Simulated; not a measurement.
**PbF2 (Fluorocronite): maximally localised Wannier functions**

Aim: build maximally localised Wannier functions for PbF2 (Fluorocronite) from several sets of trial orbitals, and check spreads and centres, and how well the models interpolate the bands. Plan: PBE, anion s p, 6×6×6; PBE, anion s p, 4×4×4; PBE, anion s p, 8×8×8; PBE, anion p, 6×6×6; r2SCAN, anion s p, 6×6×6; r2SCAN, anion p, 6×6×6; HSE06, anion s p, 6×6×6 (level, trial orbitals, Wannier mesh).

The COD entry's cell or inner coordinates are ideal or old and differ from later refinements, so a difference from it is no clean test against experiment.

Program: an electronic-structure code. Level of theory: plane waves, PAW. These are calculated values, not measurements.

2 further runs of the same task are left out: 2 that didn't finish. Runs told in other sessions of the task aren't counted.

**1. The starting structure**

The structure is cubic, space group Fm-3m (No. 225). Conventional cell: a = 5.892 Å, b = 5.892 Å, c = 5.892 Å, α = 90.00°, β = 90.00°, γ = 90.00°. Pb (site symmetry m-3m) has 8 F at 2.55 Å in its first shell of neighbours. Around F (site symmetry -43m) lie 4 Pb at 2.55 Å.

Coordinates:

```
Pb F
1.0
     0.00000    2.94581    2.94581
     2.94581    0.00000    2.94581
     2.94581    2.94581    0.00000
Pb F
1 2
Cartesian
  0.0000 0.0000 0.0000
  1.4729 1.4729 1.4729
  4.4187 4.4187 4.4187
```

The cell was relaxed beforehand with r2SCAN+rVV10; those runs aren't shown. No run includes spin-orbit coupling, which matters for Pb.

**2. PBE, anion s p, 6×6×6**

input.yaml

```yaml
crystal:
  lattice:
    - [0.0, 2.9458082858, 2.9458082858]
    - [2.9458082858, 0.0, 2.9458082858]
    - [2.9458082858, 2.9458082858, 0.0]
  atoms:
    - { symbol: Pb, position: [0.0, 0.0, 0.0] }
    - { symbol: F, position: [0.25, 0.25, 0.25] }
    - { symbol: F, position: [0.75, 0.75, 0.75] }
kpoints:
  mp_grid: { grid: [6, 6, 6] }
  band_path:
    path:
      - [[0.0, 0.0, 0.0], [0.5, -1.072956095547e-34, 0.5], [0.625, 0.25, 0.625]]
      - [[0.375, 0.375, 0.75], [0.0, 0.0, 0.0], [0.5, 0.5, 0.5], [0.5, 0.25, 0.75], [0.5, -1.072956095547e-34, 0.5]]
    npoints: 10
hamiltonian:
  xc: pbe
scf:
  occupations: { method: fixed }
  n_extra_bands: 6
output:
  forces: false
  stress: false
  eigenvalues: true
  wannier:
    kmesh: [6, 6, 6]
    projections: [{ species: F, l: s, shell: 2 }, { species: F, l: p, shell: 2 }]
    minimise: true
    write_hr: true
    conv_tol: 1.0e-08
    max_iter: 3000
  write_density: true
  write_potential: true
  elf: true
  volumetric_format: npy
```

Run with:

```bash
$ dft run input.yaml --threads 4 --pin off --max-ram 3686MiB --backend cpu --events-out ev --progress --plain --runs-dir out
```

What it wrote, shortened:

```text
Warning: RAYON_NUM_THREADS=4 ignored (pool sized by the plan → 4); use --threads N
scf.n_extra_bands = 6 over 14 filled bands (N_el = 28.0): the run solves 20 bands
[...]
Pseudopotentials: kind: paw
Pseudopotential: Pb, paw, valence charge 14, recommended cutoff 420 eV (normal), Pb.paw
Pseudopotential: F, paw, valence charge 7, recommended cutoff 420 eV (normal), F.paw
Functional definition: PBE
[...]
Crystal: 3 atoms, lattice volume = 51.126 Å³
Basis set: ecut = 420 eV, 965 PW (Γ)
Bands: 20, of which v1, the nominal top of the filled ones, is band 14 counted from 1 (13 counted from 0)
Symmetry: 48 space group operations
Space group: Fm-3m (ITA 225), of the structure as read, at distance tolerance 3.7e-5 Å
k-points: 16 of 216
[...]
SCF iter   1: F=—  HF=-13524.676796 eV  |F-HF|=—  |Δ(HF+E_count)|=         —  Δρ=4.79e-4  dr2=4.95e-5  ethr=1.77e-3  ⟨swp⟩=4.5  Hψ=1309  notcnv=0  defer=57
[...]
SCF iter   6: F=-13524.675906 eV  HF=-13524.675906 eV  |F-HF|=3.82e-9  |Δ(HF+E_count)|=   9.12e-8  Δρ=2.23e-6  dr2=1.02e-9  ethr=3.57e-10  ⟨swp⟩=9.5  Hψ=1532  notcnv=0
[...]
NSCF: frozen V_eff on 62 k-points
NSCF: frozen V_eff on 19 k-points
the Wannier pass solved 19 of the 216 points of its mesh, and has the states at the others by symmetry: states obtained by the crystal's operations at points that were solved too leave a residual of 3.18e-13 eV (read by the count's bands and the next), within 4.17e-6 eV
SCF converged after 6 iterations
Free energy (F): -13524.675906 eV
[...]
E sigma→0 (E₀):  -13524.675906 eV
Fermi energy:    5.288944 eV
[...]
--- Band table (eV; the first three rows and the last of 16) ---
  k-point 0: bands = ["-15.9413", "-15.2906", "-9.1546", "-9.1546", "-9.1546", "-9.0885", "-9.0885", "0.6698", "2.7119", "2.7119", "2.7119", "3.2099", "3.2099", "3.2099", "12.1073", "12.1073", "12.1073", "16.0055", "20.5026", "20.5026"]
[...]
Wannier search: line search 1 of at most 3000: gauge-dependent spread (as the search counts it) 1.8958556 Å², largest recent change 2.8e-2 Å² and fall left 3.6e-5 Å² against conv_tol 1.0e-8 Å², 0 stops escaped
```

It took 1.3 s on 4 threads of Arm Neoverse V2, shared host; peak memory 0.32 GiB.

wannier.win names the bands that the functions span: 1-2, 9-14 (counted from 1; 14 are filled).

The head of wannier.spreads.toml:

```toml
omega_i_ang2 = 8.004265513975042
omega_d_ang2 = 0.04006241919868141
omega_od_ang2 = 0.6904936833897161
omega_total_ang2 = 8.73482161656344
least_projectability = 0.4437781891871727
b_vectors_match_mmn = true
n_iter = 20
converged = true
rejected_fitted_steps = 0
```

The functions (centres in Å, on-site energies from the top of the filled bands):

| n | x | y | z | spread (Å²) | on-site (eV) | nearest atoms | distance (Å) |
| --- | --- | --- | --- | --- | --- | --- | --- |
| 1 | 1.699 | 1.699 | 1.247 | 1.092 | -6.877 | F2 | 0.39 |
| 2 | 4.193 | 4.645 | 4.193 | 1.092 | -6.877 | F3 | 0.39 |
| 3 | 1.247 | 1.699 | 1.699 | 1.092 | -6.877 | F2 | 0.39 |
| 4 | 1.247 | 1.247 | 1.247 | 1.092 | -6.877 | F2 | 0.39 |
| 5 | 1.699 | 1.247 | 1.699 | 1.092 | -6.877 | F2 | 0.39 |
| 6 | 4.645 | 4.645 | 4.645 | 1.092 | -6.877 | F3 | 0.39 |
| 7 | 4.645 | 4.193 | 4.193 | 1.092 | -6.877 | F3 | 0.39 |
| 8 | 4.193 | 4.193 | 4.645 | 1.092 | -6.877 | F3 | 0.39 |

The largest hoppings ⟨m, 0|H|n, R⟩, one of each Hermitian pair (signs follow the phases of the functions):

| m | n | R | distance (Å) | t (eV) |
| --- | --- | --- | --- | --- |
| 1 | 3 | 0 0 0 | 0.64 | -4.677 |
| 3 | 4 | 0 0 0 | 0.64 | 4.677 |
| 3 | 5 | 0 0 0 | 0.64 | 4.677 |
| 6 | 7 | 0 0 0 | 0.64 | -4.677 |
| 6 | 8 | 0 0 0 | 0.64 | 4.677 |
| 2 | 6 | 0 0 0 | 0.64 | -4.677 |
| 2 | 7 | 0 0 0 | 0.64 | -4.677 |
| 2 | 8 | 0 0 0 | 0.64 | 4.677 |
| 7 | 8 | 0 0 0 | 0.64 | 4.677 |
| 1 | 4 | 0 0 0 | 0.64 | 4.677 |
| 1 | 5 | 0 0 0 | 0.64 | 4.677 |
| 4 | 5 | 0 0 0 | 0.64 | -4.677 |
| 3 | 7 | 1 -1 -1 | 4.32 | 0.433 |
| 8 | 1 | 1 1 -1 | 4.32 | -0.433 |

Interpolated bands at the corners of the path, eV from the top of the filled bands:

```csv
point,e1,e2,e3,e4,e5,e6,e7,e8
Γ,-21.26,-20.61,-2.60,-2.60,-2.60,-2.11,-2.11,-2.11
X,-20.96,-20.85,-3.72,-3.72,-1.67,-1.67,-1.67,-0.15
U,-20.93,-20.89,-3.65,-3.48,-2.19,-1.83,-1.68,-0.04
K,-20.93,-20.89,-3.65,-3.48,-2.19,-1.83,-1.68,-0.04
Γ,-21.26,-20.61,-2.60,-2.60,-2.60,-2.11,-2.11,-2.11
L,-20.96,-20.88,-3.18,-2.82,-2.82,-2.27,-2.27,-0.05
W,-20.91,-20.91,-3.89,-2.82,-2.82,-1.74,-1.61,0.00
X,-20.96,-20.85,-3.72,-3.72,-1.67,-1.67,-1.67,-0.15
```

Along the path each interpolated band stays within 0.00, 0.00, 0.00, 0.00, 0.00, 0.00, 0.00, 0.00 eV of the nearest computed level, from the lowest band up.

The maps below are laid out on this run's own conventional cell (a, b, c = 5.892, 5.892, 5.892 Å).

Density in a lattice plane of the grid's cell (edges 5.89 and 5.89 Å, at 0.250 of the third edge), which holds F.

Ten even steps from '0' (0.06 e/Å³) to '9' (12.12 e/Å³):
```
000000000000000000000000
000000000000000000000000
000001110000000001110000
000014641000000014641000
000027972000000027972000
000014641000000014641000
000001110000000001110000
000000000000000000000000
000000000000000000000000
000000000000000000000000
000000000000000000000000
000000000000000000000000
000001110000000001110000
000014641000000014641000
000027972000000027972000
000014641000000014641000
000001110000000001110000
000000000000000000000000
000000000000000000000000
000000000000000000000000
```
Columns run along the first of these edges and rows up along the second, over one cell in 24 and 20 even steps from the bottom left corner. Atoms in the plane (fractional): F at (0.25, 0.25), F at (0.75, 0.75), F at (0.25, 0.75), F at (0.75, 0.25).

ELF in the same plane.

Ten even steps from ' ' (0.02) to '@' (0.81):
```
....      ......      ......      ......      ..
      ..==**##**==..          ..==**##**==..    
    ::++%%@@@@@@%%++::      ::++%%@@@@@@%%++::  
    ==%%@@@@%%@@@@%%==      ==%%@@@@%%@@@@%%==  
  ..++@@@@%%**%%@@@@++..  ..++@@@@%%**%%@@@@++..
    ==%%@@@@%%@@@@%%==      ==%%@@@@%%@@@@%%==  
    ::++%%@@@@@@%%++::      ::++%%@@@@@@%%++::  
      ..==**##**==..          ..==**##**==..    
....      ......      ......      ......      ..
::..                  ..::..                  ..
....      ......      ......      ......      ..
      ..==**##**==..          ..==**##**==..    
    ::++%%@@@@@@%%++::      ::++%%@@@@@@%%++::  
    ==%%@@@@%%@@@@%%==      ==%%@@@@%%@@@@%%==  
  ..++@@@@%%**%%@@@@++..  ..++@@@@%%**%%@@@@++..
    ==%%@@@@%%@@@@%%==      ==%%@@@@%%@@@@%%==  
    ::++%%@@@@@@%%++::      ::++%%@@@@@@%%++::  
      ..==**##**==..          ..==**##**==..    
....      ......      ......      ......      ..
::..                  ..::..                  ..
```
Columns run along the first of these edges and rows up along the second, over one cell in 24 and 20 even steps from the bottom left corner. Atoms in the plane (fractional): F at (0.25, 0.25), F at (0.75, 0.75), F at (0.25, 0.75), F at (0.75, 0.25).

Both are smooth fields of the valence electrons: close to the nuclei they are not physical.

Outside the cores ELF peaks at 0.81 in the shell around F, 0.6 Å from F.

**3. PBE, anion s p, 4×4×4**

input.yaml, as its differences from that of step 2:

```diff
@@ -26,3 +26,3 @@
   wannier:
-    kmesh: [6, 6, 6]
+    kmesh: [4, 4, 4]
     projections: [{ species: F, l: s, shell: 2 }, { species: F, l: p, shell: 2 }]
@@ -32,5 +32 @@
     max_iter: 3000
-  write_density: true
-  write_potential: true
-  elf: true
-  volumetric_format: npy
```

Run with:

```bash
$ dft run input.yaml --threads 4 --pin off --max-ram 3686MiB --backend cpu --events-out ev --progress --plain --runs-dir out
```

What it wrote, shortened:

```text
Warning: RAYON_NUM_THREADS=4 ignored (pool sized by the plan → 4); use --threads N
scf.n_extra_bands = 6 over 14 filled bands (N_el = 28.0): the run solves 20 bands
[...]
[... 4 set-up lines as earlier in the session ...]
[...]
Crystal: 3 atoms, lattice volume = 51.126 Å³
Basis set: ecut = 420 eV, 965 PW (Γ)
Bands: 20, of which v1, the nominal top of the filled ones, is band 14 counted from 1 (13 counted from 0)
[... 2 set-up lines as earlier in the session ...]
k-points: 16 of 216
[...]
SCF iter   1: F=—  HF=-13524.676796 eV  |F-HF|=—  |Δ(HF+E_count)|=         —  Δρ=4.79e-4  dr2=4.95e-5  ethr=1.77e-3  ⟨swp⟩=4.5  Hψ=1309  notcnv=0  defer=57
[...]
NSCF: frozen V_eff on 62 k-points
NSCF: frozen V_eff on 11 k-points
the Wannier pass solved 11 of the 64 points of its mesh, and has the states at the others by symmetry: states obtained by the crystal's operations at points that were solved too leave a residual of 3.54e-13 eV (read by the count's bands and the next), within 6.67e-6 eV
SCF converged after 6 iterations
Free energy (F): -13524.675906 eV
[...]
E sigma→0 (E₀):  -13524.675906 eV
Fermi energy:    5.288944 eV
[...]
--- Band table (eV; the first three rows and the last of 16) ---
  k-point 0: bands = ["-15.9413", "-15.2906", "-9.1546", "-9.1546", "-9.1546", "-9.0885", "-9.0885", "0.6698", "2.7119", "2.7119", "2.7119", "3.2099", "3.2099", "3.2099", "12.1073", "12.1073", "12.1073", "16.0055", "20.5026", "20.5026"]
[...]
Wannier search: line search 1 of at most 3000: gauge-dependent spread (as the search counts it) 1.8075710 Å², largest recent change 2.3e-2 Å² and fall left 5.1e-5 Å² against conv_tol 1.0e-8 Å², 0 stops escaped
```

Wall time 0.94 s (4 threads of Arm Neoverse V2, shared host); peak memory 0.29 GiB.

wannier.win names the bands that the functions span: 1-2, 9-14 (counted from 1; 14 are filled).

The head of wannier.spreads.toml:

```toml
omega_i_ang2 = 7.396664646405725
omega_d_ang2 = 0.041967713430604105
omega_od_ang2 = 0.7268002239246313
omega_total_ang2 = 8.16543258376096
least_projectability = 0.4437781892189378
b_vectors_match_mmn = true
n_iter = 22
converged = true
rejected_fitted_steps = 1
```

The functions (centres in Å, on-site energies from the top of the filled bands):

```csv
n,x,y,z,spread (Å²),on-site (eV),nearest atoms,distance (Å)
1,1.254,1.254,1.254,1.021,-6.878,F2,0.38
2,4.638,4.200,4.200,1.021,-6.878,F3,0.38
3,1.692,1.254,1.692,1.021,-6.878,F2,0.38
4,1.254,1.692,1.692,1.021,-6.878,F2,0.38
5,1.692,1.692,1.254,1.021,-6.878,F2,0.38
6,4.638,4.638,4.638,1.021,-6.878,F3,0.38
7,4.200,4.200,4.638,1.021,-6.878,F3,0.38
8,4.200,4.638,4.200,1.021,-6.878,F3,0.38
```

Along the path each interpolated band stays within 0.00, 0.00, 0.00, 0.00, 0.01, 0.00, 0.00, 0.03 eV of the nearest computed level, from the lowest band up.

**4. PBE, anion s p, 8×8×8**

input.yaml, as its differences from that of step 3:

```diff
@@ -26,3 +26,3 @@
   wannier:
-    kmesh: [4, 4, 4]
+    kmesh: [8, 8, 8]
     projections: [{ species: F, l: s, shell: 2 }, { species: F, l: p, shell: 2 }]
```

Run with:

```bash
$ dft run input.yaml --threads 4 --pin off --max-ram 3686MiB --backend cpu --events-out ev --progress --plain --runs-dir out
```

What it wrote, shortened:

```text
Warning: RAYON_NUM_THREADS=4 ignored (pool sized by the plan → 4); use --threads N
scf.n_extra_bands = 6 over 14 filled bands (N_el = 28.0): the run solves 20 bands
[...]
[... 4 set-up lines as earlier in the session ...]
[...]
Crystal: 3 atoms, lattice volume = 51.126 Å³
Basis set: ecut = 420 eV, 965 PW (Γ)
Bands: 20, of which v1, the nominal top of the filled ones, is band 14 counted from 1 (13 counted from 0)
[... 2 set-up lines as earlier in the session ...]
k-points: 16 of 216
[...]
SCF iter   1: F=—  HF=-13524.676796 eV  |F-HF|=—  |Δ(HF+E_count)|=         —  Δρ=4.79e-4  dr2=4.95e-5  ethr=1.77e-3  ⟨swp⟩=4.5  Hψ=1309  notcnv=0  defer=57
[...]
NSCF: frozen V_eff on 62 k-points
NSCF: frozen V_eff on 32 k-points
the Wannier pass solved 32 of the 512 points of its mesh, and has the states at the others by symmetry: states obtained by the crystal's operations at points that were solved too leave a residual of 1.30e-13 eV (read by the count's bands and the next), within 5.56e-6 eV
SCF converged after 6 iterations
Free energy (F): -13524.675906 eV
[...]
E sigma→0 (E₀):  -13524.675906 eV
Fermi energy:    5.288944 eV
[...]
--- Band table (eV; the first three rows and the last of 16) ---
  k-point 0: bands = ["-15.9413", "-15.2906", "-9.1546", "-9.1546", "-9.1546", "-9.0885", "-9.0885", "0.6698", "2.7119", "2.7119", "2.7119", "3.2099", "3.2099", "3.2099", "12.1073", "12.1073", "12.1073", "16.0055", "20.5026", "20.5026"]
[...]
Wannier search: line search 1 of at most 3000: gauge-dependent spread (as the search counts it) 1.9288431 Å², largest recent change 2.9e-2 Å² and fall left 2.4e-5 Å² against conv_tol 1.0e-8 Å², 0 stops escaped
```

Run time: 2 s. Hardware: 4 threads of Arm Neoverse V2, shared host; peak memory 0.41 GiB.

wannier.win names the bands that the functions span: 1-2, 9-14 (counted from 1; 14 are filled).

The head of wannier.spreads.toml:

```toml
omega_i_ang2 = 8.236237383377784
omega_d_ang2 = 0.039809385918785745
omega_od_ang2 = 0.6734786871488172
omega_total_ang2 = 8.949525456445386
least_projectability = 0.4437781891481939
b_vectors_match_mmn = true
n_iter = 19
converged = true
rejected_fitted_steps = 1
```

The functions (centres in Å, on-site energies from the top of the filled bands):

| n | x | y | z | spread (Å²) | on-site (eV) | nearest atoms | distance (Å) |
| --- | --- | --- | --- | --- | --- | --- | --- |
| 1 | 1.701 | 1.701 | 1.244 | 1.119 | -6.877 | F2 | 0.40 |
| 2 | 4.190 | 4.647 | 4.190 | 1.119 | -6.877 | F3 | 0.40 |
| 3 | 1.244 | 1.701 | 1.701 | 1.119 | -6.877 | F2 | 0.40 |
| 4 | 1.244 | 1.244 | 1.244 | 1.119 | -6.877 | F2 | 0.40 |
| 5 | 1.701 | 1.244 | 1.701 | 1.119 | -6.877 | F2 | 0.40 |
| 6 | 4.647 | 4.647 | 4.647 | 1.119 | -6.877 | F3 | 0.40 |
| 7 | 4.647 | 4.190 | 4.190 | 1.119 | -6.877 | F3 | 0.40 |
| 8 | 4.190 | 4.190 | 4.647 | 1.119 | -6.877 | F3 | 0.40 |

Along the path each interpolated band stays within 0.00, 0.00, 0.00, 0.00, 0.00, 0.00, 0.00, 0.00 eV of the nearest computed level, from the lowest band up.

**5. PBE, anion p, 6×6×6**

input.yaml, as its differences from that of step 4:

```diff
@@ -26,4 +26,4 @@
   wannier:
-    kmesh: [8, 8, 8]
-    projections: [{ species: F, l: s, shell: 2 }, { species: F, l: p, shell: 2 }]
+    kmesh: [6, 6, 6]
+    projections: [{ species: F, l: p, shell: 2 }]
     minimise: true
@@ -32 +32,5 @@
     max_iter: 3000
+  write_density: true
+  write_potential: true
+  elf: true
+  volumetric_format: npy
```

Run with:

```bash
$ dft run input.yaml --threads 4 --pin off --max-ram 3686MiB --backend cpu --events-out ev --progress --plain --runs-dir out
```

What it wrote, shortened:

```text
Warning: RAYON_NUM_THREADS=4 ignored (pool sized by the plan → 4); use --threads N
scf.n_extra_bands = 6 over 14 filled bands (N_el = 28.0): the run solves 20 bands
[...]
[... 4 set-up lines as earlier in the session ...]
[...]
Crystal: 3 atoms, lattice volume = 51.126 Å³
Basis set: ecut = 420 eV, 965 PW (Γ)
Bands: 20, of which v1, the nominal top of the filled ones, is band 14 counted from 1 (13 counted from 0)
[... 2 set-up lines as earlier in the session ...]
k-points: 16 of 216
[...]
SCF iter   1: F=—  HF=-13524.676796 eV  |F-HF|=—  |Δ(HF+E_count)|=         —  Δρ=4.79e-4  dr2=4.95e-5  ethr=1.77e-3  ⟨swp⟩=4.5  Hψ=1309  notcnv=0  defer=57
[...]
NSCF: frozen V_eff on 62 k-points
NSCF: frozen V_eff on 19 k-points
the Wannier pass solved 19 of the 216 points of its mesh, and has the states at the others by symmetry: states obtained by the crystal's operations at points that were solved too leave a residual of 3.18e-13 eV (read by the count's bands and the next), within 4.17e-6 eV
SCF converged after 6 iterations
Free energy (F): -13524.675906 eV
[...]
E sigma→0 (E₀):  -13524.675906 eV
Fermi energy:    5.288944 eV
[...]
--- Band table (eV; the first three rows and the last of 16) ---
  k-point 0: bands = ["-15.9413", "-15.2906", "-9.1546", "-9.1546", "-9.1546", "-9.0885", "-9.0885", "0.6698", "2.7119", "2.7119", "2.7119", "3.2099", "3.2099", "3.2099", "12.1073", "12.1073", "12.1073", "16.0055", "20.5026", "20.5026"]
[...]
Wannier search: line search 1 of at most 3000: gauge-dependent spread (as the search counts it) 0.8460215 Å², largest recent change 4.0e-3 Å² and fall left 1.2e-6 Å² against conv_tol 1.0e-8 Å², 0 stops escaped
```

Wall time 1.1 s (4 threads of Arm Neoverse V2, shared host); peak memory 0.32 GiB.

wannier.win names the bands that the functions span: 9-14 (counted from 1; 14 are filled).

The head of wannier.spreads.toml:

```toml
omega_i_ang2 = 8.230353421693444
omega_d_ang2 = 0.04070231543823506
omega_od_ang2 = 0.6219695269168835
omega_total_ang2 = 8.893025264048562
least_projectability = 0.44377818918717254
b_vectors_match_mmn = true
n_iter = 24
converged = true
rejected_fitted_steps = 0
```

The functions (centres in Å, on-site energies from the top of the filled bands):

| n | x | y | z | spread (Å²) | on-site (eV) | nearest atoms | distance (Å) |
| --- | --- | --- | --- | --- | --- | --- | --- |
| 1 | 1.606 | 1.543 | 1.403 | 1.482 | -2.199 | F2 | 0.17 |
| 2 | 1.405 | 1.338 | 1.406 | 1.482 | -2.198 | F2 | 0.17 |
| 3 | 1.405 | 1.540 | 1.608 | 1.482 | -2.198 | F2 | 0.17 |
| 4 | 4.487 | 4.284 | 4.352 | 1.482 | -2.198 | F3 | 0.17 |
| 5 | 4.285 | 4.489 | 4.349 | 1.482 | -2.199 | F3 | 0.17 |
| 6 | 4.487 | 4.486 | 4.554 | 1.482 | -2.198 | F3 | 0.17 |

The largest hoppings ⟨m, 0|H|n, R⟩, one of each Hermitian pair (signs follow the phases of the functions):

| m | n | R | distance (Å) | t (eV) |
| --- | --- | --- | --- | --- |
| 6 | 2 | 1 1 1 | 4.79 | -0.446 |
| 3 | 4 | 1 -1 -1 | 4.79 | -0.446 |
| 1 | 2 | 0 0 1 | 3.88 | 0.313 |
| 5 | 4 | 1 -1 0 | 3.88 | 0.313 |
| 3 | 1 | 1 0 -1 | 3.88 | -0.313 |
| 6 | 5 | 0 1 0 | 3.88 | -0.313 |
| 6 | 4 | 1 0 0 | 3.88 | -0.310 |
| 3 | 2 | 1 0 0 | 3.88 | -0.310 |

Interpolated bands at the corners of the path, eV from the top of the filled bands:

```csv
point,e1,e2,e3,e4,e5,e6
Γ,-2.60,-2.60,-2.60,-2.11,-2.11,-2.11
X,-3.72,-3.72,-1.67,-1.67,-1.67,-0.15
U,-3.65,-3.48,-2.19,-1.83,-1.68,-0.04
K,-3.65,-3.48,-2.19,-1.83,-1.68,-0.04
Γ,-2.60,-2.60,-2.60,-2.11,-2.11,-2.11
L,-3.18,-2.82,-2.82,-2.27,-2.27,-0.05
W,-3.89,-2.82,-2.82,-1.74,-1.61,0.00
X,-3.72,-3.72,-1.67,-1.67,-1.67,-0.15
```

Along the path each interpolated band stays within 0.00, 0.00, 0.00, 0.00, 0.00, 0.01 eV of the nearest computed level, from the lowest band up.

(Part 1 of 2 ends here.)
